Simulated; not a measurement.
**C4H12O4Sn: a spread of methods and bases**

How do the results and run time of C4H12O4Sn respond when the settings are drawn wide?

Method: the settings change from run to run; program: unnamed code, Gaussian basis.

## 1. The relaxed structure

The geometry comes from an earlier relaxation with PBE0-D4 in a triple-zeta def2 set; it is a stationary point, not always the lowest conformer. Sn takes a core potential in def2 sets; no spin-orbit term is included.

21 atoms, charge 0, spin multiplicity 1.

Atoms are counted from 1 here; the program's logs count them from 0.

Bond lengths: C1–O2 1.412 Å, C1–H10 1.093 Å, C1–H11 1.097 Å, C1–H12 1.097 Å, O2–Sn3 1.944 Å, Sn3–O4 1.944 Å, Sn3–O6 1.944 Å, Sn3–O8 1.944 Å, O4–C5 1.412 Å, C5–H13 1.097 Å, C5–H14 1.093 Å, C5–H15 1.097 Å, O6–C7 1.412 Å, C7–H16 1.093 Å, C7–H17 1.097 Å, C7–H18 1.097 Å, O8–C9 1.412 Å, C9–H19 1.097 Å and more. Angles: O2–C1–H10 107.6°, O2–C1–H11 112.4°, O2–C1–H12 112.4°, H10–C1–H11 108.1°, H10–C1–H12 108.1°, H11–C1–H12 108.1°, C1–O2–Sn3 119.4°, O2–Sn3–O4 112.2°, O2–Sn3–O6 104.3°, O2–Sn3–O8 112.1°, O4–Sn3–O6 112.1°, O4–Sn3–O8 104.2°, O6–Sn3–O8 112.2°, Sn3–O4–C5 119.4°, O4–C5–H13 112.4°, O4–C5–H14 107.6°, O4–C5–H15 112.4°, H13–C5–H14 108.1° and more.

## 2. SPW92/def2-SVPD

This run has atoms shaken by 0.08 Å.

File in.yaml:

```yaml
crystal:
  periodic: [false, false, false]
  atoms:
    - {symbol: C, position_ang: [2.356323, 0.855225, -1.567153]}
    - {symbol: O, position_ang: [1.542409, 1.090120, -0.214067]}
    - {symbol: Sn, position_ang: [0.019090, 0.051080, 0.027267]}
    - {symbol: O, position_ang: [-1.496103, 0.123843, -1.345601]}
    - {symbol: C, position_ang: [-1.956162, 1.295852, -1.772028]}
    - {symbol: O, position_ang: [-0.735535, 0.664282, 1.617563]}
    - {symbol: C, position_ang: [-1.807788, 0.118448, 2.249804]}
    - {symbol: O, position_ang: [0.361429, -1.916911, -0.015892]}
    - {symbol: C, position_ang: [1.349518, -2.344795, 1.201334]}
    - {symbol: H, position_ang: [3.122397, 1.664529, -1.536881]}
    - {symbol: H, position_ang: [2.716800, -0.257260, -1.382401]}
    - {symbol: H, position_ang: [1.702550, 0.967685, -2.427357]}
    - {symbol: H, position_ang: [-1.014811, 2.215193, -1.895641]}
    - {symbol: H, position_ang: [-2.659258, 1.092838, -2.594048]}
    - {symbol: H, position_ang: [-2.471319, 2.085884, -0.870375]}
    - {symbol: H, position_ang: [-2.085773, 0.560959, 3.166562]}
    - {symbol: H, position_ang: [-1.756047, -0.965911, 2.570811]}
    - {symbol: H, position_ang: [-2.608739, 0.402175, 1.744030]}
    - {symbol: H, position_ang: [1.122099, -2.173395, 2.072609]}
    - {symbol: H, position_ang: [1.553689, -3.469076, 0.941036]}
    - {symbol: H, position_ang: [2.414135, -2.014306, 0.881387]}
basis:
  gaussian: {orbitals: def2-SVPD}
hamiltonian: {xc: {name: SPW92}}
```

Started as:

```sh
> dft run in.yaml --threads 4 --pin off --events-out ev --progress --plain --max-ram 46080MiB --backend cuda --devices 0, --max-vram 37GiB
```

The program printed:

```text
Functional definition: SPW92
  name "SPW92"
  cite "Dirac, Proc. Camb. Phil. Soc. 26, 376 (1930) doi:10.1017/S0305004100016108"
  cite "Slater, Phys. Rev. 81, 385 (1951) doi:10.1103/PhysRev.81.385"
  cite "Perdew & Wang, Phys. Rev. B 45, 13244 (1992) doi:10.1103/PhysRevB.45.13244"
  exchange = slater_x
  correlation = pw_c
2537 factors; their error is unknown
mean field evaluation 1: about -18213.5390 eV, gradient 1.2e2 eV
mean field evaluation 2: about -18103.6644 eV, gradient 2.5e2 eV
mean field evaluation 4: about -18240.4456 eV, gradient 2.6e1 eV
mean field evaluation 8: about -18241.7685 eV, gradient 5.0e-1 eV
mean field evaluation 16: about -18241.6555 eV, gradient 1.2e-2 eV
mean field -18241.65554275 eV, -670.3684765578 hartree, gradient 1.9e-5 eV, S^2 0.000000; 0 other end points of the search recorded, 0 dependent functions left out
reference -18241.65560393 eV, -670.3684788062 hartree; 45, 45 occupied and 255, 255 virtual orbitals, 2537 factors
Total energy: -18241.65560393 eV, -670.3684788062 hartree
```

It took 1.8 s on 1 × H100 (card shared with other runs) with 4 threads of AMD EPYC 7R13, shared host; peak host memory 1.1 GiB.

## 3. SVWN5/x2c-TZVPPall

Options: multiplicity 3, atoms shaken by 0.03 Å, a grid of angular degree 11.

File in.yaml:

```yaml
crystal:
  periodic: [false, false, false]
  atoms:
    - {symbol: C, position_ang: [2.294846, 0.870838, -1.584493]}
    - {symbol: O, position_ang: [1.579919, 1.104222, -0.372853]}
    - {symbol: Sn, position_ang: [0.004550, 0.042203, 0.015610]}
    - {symbol: O, position_ang: [-1.313567, 0.088872, -1.377673]}
    - {symbol: C, position_ang: [-1.876741, 1.336427, -1.707650]}
    - {symbol: O, position_ang: [-0.662382, 0.695809, 1.708754]}
    - {symbol: C, position_ang: [-1.818888, 0.163145, 2.261180]}
    - {symbol: O, position_ang: [0.433723, -1.914389, 0.114313]}
    - {symbol: C, position_ang: [1.312393, -2.344462, 0.996800]}
    - {symbol: H, position_ang: [3.155926, 1.501229, -1.614474]}
    - {symbol: H, position_ang: [2.689224, -0.130988, -1.584761]}
    - {symbol: H, position_ang: [1.720769, 0.984720, -2.485921]}
    - {symbol: H, position_ang: [-1.148118, 2.034141, -2.050496]}
    - {symbol: H, position_ang: [-2.598094, 1.203211, -2.510797]}
    - {symbol: H, position_ang: [-2.364156, 1.842527, -0.965171]}
    - {symbol: H, position_ang: [-1.954776, 0.681508, 3.220849]}
    - {symbol: H, position_ang: [-1.696374, -0.927400, 2.458500]}
    - {symbol: H, position_ang: [-2.719732, 0.206601, 1.623571]}
    - {symbol: H, position_ang: [1.063458, -2.146842, 2.114061]}
    - {symbol: H, position_ang: [1.473901, -3.385777, 0.957502]}
    - {symbol: H, position_ang: [2.343774, -1.911724, 0.884106]}
basis:
  gaussian: {orbitals: x2c-TZVPPall, final_grid: {core_spheres: 5, valence_spheres: 4, degree: 11}}
magnetization: {spin_polarized: true, initial_magnetization: 2}
hamiltonian: {xc: {name: SVWN5}}
output: {forces: true}
```

Launched as before.

The program printed, cut to the lines that bear on the results:

```text
Functional definition: SVWN5
  name "SVWN5"
  cite "Dirac, Proc. Camb. Phil. Soc. 26, 376 (1930) doi:10.1017/S0305004100016108"
  cite "Slater, Phys. Rev. 81, 385 (1951) doi:10.1103/PhysRev.81.385"
  cite "Vosko, Wilk & Nusair, Can. J. Phys. 58, 1200 (1980) doi:10.1139/p80-159"
[...]
2600 factors; their error is unknown
[...]
mean field -180353.92850443 eV, -6627.8846242545 hartree, gradient 3.2e-6 eV, S^2 2.001692; 10 other end points of the search recorded, 0 dependent functions left out
[...]
reference -180353.92853668 eV, -6627.8846254396 hartree; 60, 58 occupied and 416, 418 virtual orbitals, 2600 factors
Total energy: -180353.92853668 eV, -6627.8846254396 hartree
Relativity: scalar
Atom 0 at     2.294846     0.870838    -1.584493 Å, force    -0.393995     0.263812     1.832856 eV/Å
[...]
Atom 11 at     1.720769     0.984720    -2.485921 Å, force    -0.838819     0.171695    -0.812240 eV/Å
Atom 12 at    -1.148118     2.034141    -2.050496 Å, force     1.311150     0.929124    -0.567654 eV/Å
Atom 13 at    -2.598094     1.203211    -2.510797 Å, force    -0.214573    -0.140244    -0.382971 eV/Å
Atom 14 at    -2.364156     1.842527    -0.965171 Å, force    -1.531301     1.277739     2.942997 eV/Å
Atom 15 at    -1.954776     0.681508     3.220849 Å, force    -0.451790    -0.150783    -0.002350 eV/Å
Atom 16 at    -1.696374    -0.927400     2.458500 Å, force     0.009885    -0.062218     0.049046 eV/Å
Atom 17 at    -2.719732     0.206601     1.623571 Å, force    -0.118554     0.286232    -0.231517 eV/Å
Atom 18 at     1.063458    -2.146842     2.114061 Å, force     0.080720     0.283491    -0.968420 eV/Å
Atom 19 at     1.473901    -3.385777     0.957502 Å, force     0.085139    -1.803523    -0.201798 eV/Å
Atom 20 at     2.343774    -1.911724     0.884106 Å, force    -0.144905     0.420433     0.060715 eV/Å
Dipole moment:    -0.008825    -0.041394     0.011019 e Å
```

Run time: 28 s. Hardware: 1 × H100 (card shared with other runs) with 4 threads of AMD EPYC 7R13, shared host; peak host memory 1.4 GiB.

Largest force 3.555 eV/Å, dipole 0.21 D, ⟨S²⟩ 2.002.

## 4. revPBE/def2-mTZVP

Options: charge +1, multiplicity 2, atoms shaken by 0.03 Å.

File in.yaml:

```yaml
crystal:
  periodic: [false, false, false]
  atoms:
    - {symbol: C, position_ang: [2.363197, 0.837276, -1.547365]}
    - {symbol: O, position_ang: [1.502410, 1.060577, -0.371675]}
    - {symbol: Sn, position_ang: [0.026686, 0.050427, 0.045867]}
    - {symbol: O, position_ang: [-1.328481, 0.145076, -1.407883]}
    - {symbol: C, position_ang: [-1.917658, 1.375187, -1.740043]}
    - {symbol: O, position_ang: [-0.626996, 0.684340, 1.683239]}
    - {symbol: C, position_ang: [-1.820390, 0.141346, 2.257637]}
    - {symbol: O, position_ang: [0.434900, -1.862387, 0.131772]}
    - {symbol: C, position_ang: [1.334546, -2.316432, 1.106464]}
    - {symbol: H, position_ang: [3.113010, 1.550341, -1.528066]}
    - {symbol: H, position_ang: [2.714512, -0.154490, -1.562432]}
    - {symbol: H, position_ang: [1.745262, 0.977901, -2.458776]}
    - {symbol: H, position_ang: [-1.098307, 2.103941, -2.140988]}
    - {symbol: H, position_ang: [-2.594950, 1.222560, -2.544320]}
    - {symbol: H, position_ang: [-2.352435, 1.841934, -0.909174]}
    - {symbol: H, position_ang: [-2.040545, 0.679963, 3.227517]}
    - {symbol: H, position_ang: [-1.652456, -0.937207, 2.550516]}
    - {symbol: H, position_ang: [-2.674789, 0.193861, 1.641463]}
    - {symbol: H, position_ang: [1.093780, -2.147981, 2.126866]}
    - {symbol: H, position_ang: [1.503754, -3.443922, 0.990869]}
    - {symbol: H, position_ang: [2.441044, -1.889593, 0.873567]}
basis:
  gaussian: {orbitals: def2-mTZVP}
total_charge: 1
magnetization: {spin_polarized: true, initial_magnetization: 1}
hamiltonian: {xc: {name: revPBE}}
```

Started as:

```sh
> dft run in.yaml --threads 4 --pin off --events-out ev --progress --plain --max-ram 46080MiB --backend cpu
```

The program printed, cut to the lines that bear on the results:

```text
Functional definition: revPBE
  name "revPBE"
  cite "Zhang & Yang, Phys. Rev. Lett. 80, 890 (1998) doi:10.1103/PhysRevLett.80.890"
  cite "Perdew, Burke & Ernzerhof, Phys. Rev. Lett. 77, 3865 (1996) doi:10.1103/PhysRevLett.77.3865"
[...]
2249 factors; their error is unknown
[...]
mean field -18355.14126971 eV, -674.5390001002 hartree, gradient 9.3e-6 eV, S^2 0.752628; 14 other end points of the search recorded, 0 dependent functions left out
reference -18355.14135021 eV, -674.5390030585 hartree; 45, 44 occupied and 199, 200 virtual orbitals, 2249 factors
Total energy: -18355.14135021 eV, -674.5390030585 hartree
```

Wall time 71 s (4 threads of AMD EPYC 7R13, shared host); peak memory 1.2 GiB.

⟨S²⟩ 0.753.

## 5. SVWN5/x2c-TZVPPall

File in.yaml:

```yaml
crystal:
  periodic: [false, false, false]
  atoms:
    - {symbol: C, position_ang: [2.301200, 0.830457, -1.566005]}
    - {symbol: O, position_ang: [1.563200, 1.080214, -0.388080]}
    - {symbol: Sn, position_ang: [-0.005589, 0.000579, 0.002063]}
    - {symbol: O, position_ang: [-1.337816, 0.105848, -1.409669]}
    - {symbol: C, position_ang: [-1.880106, 1.362264, -1.758670]}
    - {symbol: O, position_ang: [-0.667006, 0.708895, 1.687225]}
    - {symbol: C, position_ang: [-1.819995, 0.141216, 2.272741]}
    - {symbol: O, position_ang: [0.419346, -1.892766, 0.118578]}
    - {symbol: C, position_ang: [1.375107, -2.331923, 1.060990]}
    - {symbol: H, position_ang: [3.131756, 1.540291, -1.592428]}
    - {symbol: H, position_ang: [2.719045, -0.183442, -1.590021]}
    - {symbol: H, position_ang: [1.701474, 0.974294, -2.473079]}
    - {symbol: H, position_ang: [-1.116847, 2.058764, -2.126723]}
    - {symbol: H, position_ang: [-2.604635, 1.198416, -2.560298]}
    - {symbol: H, position_ang: [-2.402155, 1.839519, -0.920295]}
    - {symbol: H, position_ang: [-2.017402, 0.679489, 3.203163]}
    - {symbol: H, position_ang: [-1.685931, -0.920080, 2.515283]}
    - {symbol: H, position_ang: [-2.704232, 0.235732, 1.630588]}
    - {symbol: H, position_ang: [1.076602, -2.110025, 2.092885]}
    - {symbol: H, position_ang: [1.465142, -3.416367, 0.959664]}
    - {symbol: H, position_ang: [2.364540, -1.890675, 0.889284]}
basis:
  gaussian: {orbitals: x2c-TZVPPall}
hamiltonian: {xc: {name: SVWN5}}
```

Started as:

```sh
> dft run in.yaml --threads 4 --pin off --events-out ev --progress --plain --max-ram 46080MiB --backend cuda --devices 0, --max-vram 37GiB
```

The program printed:

```text
Functional definition: SVWN5
  name "SVWN5"
  cite "Dirac, Proc. Camb. Phil. Soc. 26, 376 (1930) doi:10.1017/S0305004100016108"
  cite "Slater, Phys. Rev. 81, 385 (1951) doi:10.1103/PhysRev.81.385"
  cite "Vosko, Wilk & Nusair, Can. J. Phys. 58, 1200 (1980) doi:10.1139/p80-159"
  exchange = slater_x
  correlation = vwn5_c
2600 factors; their error is unknown
mean field evaluation 1: about -180325.9940 eV, gradient 1.3e2 eV
mean field evaluation 2: about -180233.7251 eV, gradient 2.5e2 eV
mean field evaluation 4: about -180357.4042 eV, gradient 1.8e1 eV
mean field evaluation 8: about -180358.0229 eV, gradient 2.6e-1 eV
mean field evaluation 16: about -180357.9689 eV, gradient 2.5e-3 eV
mean field -180357.96894948 eV, -6628.0331078712 hartree, gradient 4.9e-5 eV, S^2 0.000000; 0 other end points of the search recorded, 0 dependent functions left out
reference -180357.96900878 eV, -6628.0331100506 hartree; 59, 59 occupied and 417, 417 virtual orbitals, 2600 factors
Total energy: -180357.96900878 eV, -6628.0331100506 hartree
Relativity: scalar
```

It took 3.5 s on 1 × H100 (card shared with other runs) with 4 threads of AMD EPYC 7R13, shared host; peak host memory 1.1 GiB.

## 6. wB97M-V/def2-SVPD

Options: multiplicity 3.

Changes to in.yaml since step 5:

```diff
@@ -25,3 +25,5 @@
 basis:
-  gaussian: {orbitals: x2c-TZVPPall}
-hamiltonian: {xc: {name: SVWN5}}
+  gaussian: {orbitals: def2-SVPD}
+magnetization: {spin_polarized: true, initial_magnetization: 2}
+hamiltonian: {xc: {name: wB97M-V}}
+output: {forces: true}
```

The command is unchanged.

The program printed:

```text
Functional definition: wB97M-V
  name "wB97M-V"
  cite "Mardirossian & Head-Gordon, J. Chem. Phys. 144, 214110 (2016) doi:10.1063/1.4952647"
  cite "Becke, J. Chem. Phys. 107, 8554 (1997) doi:10.1063/1.475007"
  cite "Vydrov & Van Voorhis, J. Chem. Phys. 133, 244103 (2010) doi:10.1063/1.3521275"
  # Of w^i u^j: cxij and so on, Table III.
  parameter omega = 0.3/bohr
  parameter cx = 0.15
  parameter cx01 = 1.007
  parameter cx10 = 0.259
  parameter css00 = 0.443
  parameter css04 = -1.437
  parameter css10 = -4.535
  parameter css20 = -3.390
  parameter css43 = 4.278
  parameter cos00 = 1.000
  parameter cos10 = 1.358
  parameter cos20 = 2.924
  parameter cos21 = -8.812
  parameter cos60 = -1.390
  parameter cos61 = 9.142
  parameter b = 6.0
  parameter c = 0.01
  gx(w, u) = 1 - cx + cx01*u + cx10*w
  gss(w, u) = css00 + css04*u^4 + css10*w + css20*w^2 + css43*w^4*u^3
  gos(w, u) = cos00 + cos10*w + (cos20 + cos21*u)*w^2 + (cos60 + cos61*u)*w^6
  exchange = spin_sum(e_x_unif_sr(omega)*gx(b97_w, b97_u_x)) + cx*exact_x_sr(omega) + exact_x_lr(omega)
  correlation = spin_sum(e_c_pw_mod_same_spin*gss(b97_w, b97_u_same))
      + integral(e_c_pw_mod_opposite_spin*gos(b97_w_opposite, b97_u_opposite)) + vv10(b, c)
2566 factors; their error is unknown
970 factors; integrals over basis functions are off by at most 5.4e-6 eV
mean field evaluation 1: about -18331.7831 eV, gradient 5.2e1 eV
mean field evaluation 2: about -18330.0923 eV, gradient 5.9e1 eV
mean field evaluation 4: about -18342.2730 eV, gradient 2.0e0 eV
mean field evaluation 8: about -18342.3154 eV, gradient 1.6e-1 eV
mean field evaluation 16: about -18342.3005 eV, gradient 3.3e-2 eV
mean field evaluation 32: about -18342.6248 eV, gradient 1.5e-5 eV
mean field -18342.62478451 eV, -674.0790277530 hartree, gradient 9.4e-6 eV, S^2 2.010169; 6 other end points of the search recorded, 0 dependent functions left out
the calculation of the forces begins
reference -18342.62486458 eV, -674.0790306955 hartree; 46, 44 occupied and 254, 256 virtual orbitals, 2566 factors
Total energy: -18342.62486458 eV, -674.0790306955 hartree
Atom 0 at     2.301200     0.830457    -1.566005 Å, force     0.965921     1.310630     0.603714 eV/Å
Atom 1 at     1.563200     1.080214    -0.388080 Å, force     5.446769     3.197589    -2.077303 eV/Å
Atom 2 at    -0.005589     0.000579     0.002063 Å, force    -3.442973    -2.296785     0.948919 eV/Å
Atom 3 at    -1.337816     0.105848    -1.409669 Å, force    -1.480948     0.169914    -1.448532 eV/Å
Atom 4 at    -1.880106     1.362264    -1.758670 Å, force    -0.143922    -0.391234     0.004130 eV/Å
Atom 5 at    -0.667006     0.708895     1.687225 Å, force    -0.675877     0.548757     1.493595 eV/Å
Atom 6 at    -1.819995     0.141216     2.272741 Å, force     0.133562     0.239474     0.158695 eV/Å
Atom 7 at     0.419346    -1.892766     0.118578 Å, force     0.445090    -2.018227     0.224163 eV/Å
Atom 8 at     1.375107    -2.331923     1.060990 Å, force    -0.347385    -0.165549    -0.168033 eV/Å
Atom 9 at     3.131756     1.540291    -1.592428 Å, force     0.090051     0.055215    -0.030345 eV/Å
Atom 10 at     2.719045    -0.183442    -1.590021 Å, force    -0.375309    -0.513470     0.143186 eV/Å
Atom 11 at     1.701474     0.974294    -2.473079 Å, force    -0.594006    -0.265310    -0.046328 eV/Å
Atom 12 at    -1.116847     2.058764    -2.126723 Å, force     0.158024     0.200399    -0.105212 eV/Å
Atom 13 at    -2.604635     1.198416    -2.560298 Å, force    -0.145882     0.062223    -0.170180 eV/Å
Atom 14 at    -2.402155     1.839519    -0.920295 Å, force    -0.077443     0.114027     0.148730 eV/Å
Atom 15 at    -2.017402     0.679489     3.203163 Å, force    -0.140867     0.037034     0.210445 eV/Å
Atom 16 at    -1.685931    -0.920080     2.515283 Å, force     0.023348    -0.216517     0.031661 eV/Å
Atom 17 at    -2.704232     0.235732     1.630588 Å, force    -0.171621     0.004654    -0.137559 eV/Å
Atom 18 at     1.076602    -2.110025     2.092885 Å, force    -0.024970     0.054957     0.193771 eV/Å
Atom 19 at     1.465142    -3.416367     0.959664 Å, force     0.094505    -0.209424     0.036676 eV/Å
Atom 20 at     2.364540    -1.890675     0.889284 Å, force     0.263932     0.081645    -0.014193 eV/Å
Dipole moment:     0.844734     0.387971    -0.463328 e Å
```

It took 16 s on 1 × H100 (card shared with other runs) with 4 threads of AMD EPYC 7R13, shared host; peak host memory 1.4 GiB.

Largest force 6.649 eV/Å, dipole 4.99 D, ⟨S²⟩ 2.010.

## 7. BCCD(T)/def2-mTZVPP

Set apart from the defaults: atoms shaken by 0.15 Å.

File in.yaml:

```yaml
crystal:
  periodic: [false, false, false]
  atoms:
    - {symbol: C, position_ang: [2.391667, 0.764374, -1.467115]}
    - {symbol: O, position_ang: [1.365894, 1.378497, -0.432816]}
    - {symbol: Sn, position_ang: [0.146929, -0.112117, -0.019038]}
    - {symbol: O, position_ang: [-1.289001, 0.130200, -1.256190]}
    - {symbol: C, position_ang: [-1.955895, 1.363731, -2.011098]}
    - {symbol: O, position_ang: [-0.554310, 0.691314, 1.905629]}
    - {symbol: C, position_ang: [-2.047729, 0.221956, 1.960425]}
    - {symbol: O, position_ang: [0.353752, -2.050910, 0.059954]}
    - {symbol: C, position_ang: [1.489855, -2.653977, 1.082629]}
    - {symbol: H, position_ang: [3.268053, 1.352830, -1.474149]}
    - {symbol: H, position_ang: [2.894404, -0.213372, -1.716668]}
    - {symbol: H, position_ang: [1.658580, 1.090054, -2.241437]}
    - {symbol: H, position_ang: [-1.085807, 1.828017, -2.084942]}
    - {symbol: H, position_ang: [-2.603483, 1.234607, -2.725488]}
    - {symbol: H, position_ang: [-2.668197, 1.648601, -0.763257]}
    - {symbol: H, position_ang: [-1.911774, 0.575649, 3.083901]}
    - {symbol: H, position_ang: [-1.540716, -0.840427, 2.670152]}
    - {symbol: H, position_ang: [-2.463024, 0.324032, 1.755192]}
    - {symbol: H, position_ang: [1.046450, -2.350432, 2.271443]}
    - {symbol: H, position_ang: [1.681027, -3.268152, 1.145437]}
    - {symbol: H, position_ang: [2.507206, -1.524119, 0.857293]}
basis:
  gaussian: {orbitals: def2-mTZVPP}
hamiltonian: {xc: {name: HF}}
correlation: {method: bccd_t}
```

The command is unchanged.

The program printed, cut to the lines that bear on the results:

```text
Functional definition: HF
  name "HF"
  cite "Fock, Z. Phys. 61, 126 (1930) doi:10.1007/BF01340294"
  parent pbe
[...]
2566 factors; integrals over basis functions are off by at most 1.3e-3 eV
[...]
mean field -18217.46478682 eV, -669.4794826745 hartree, gradient 1.5e-6 eV, S^2 0.000000; 0 other end points of the search recorded, 0 dependent functions left out
12 core orbitals not correlated: weight in the atoms' cores, before any rotation towards them, 1.000 or more for the frozen orbitals, at most 0.000 for the correlated occupied ones
reference -18217.46478682 eV, -669.4794826745 hartree; 33, 33 occupied and 223, 223 virtual orbitals, 2566 factors
second order -45.49128932 eV of doubles, -0.00000000 eV of singles
cycle   1  -44.88029720 eV  change    6.1e-1 eV  update   2.1e-1
[...]
cycle  13  -46.81261076 eV  change   -2.2e-5 eV  update   1.8e-5
perturbative correction -2.20348858 eV, -0.0809767116 hartree
Total energy: -18266.48088615 eV, -671.2807911007 hartree
```

Run time: 9 s. Hardware: 1 × H100 (card shared with other runs) with 4 threads of AMD EPYC 7R13, shared host; peak host memory 1.1 GiB.

(Continued in part 2 of 2.)
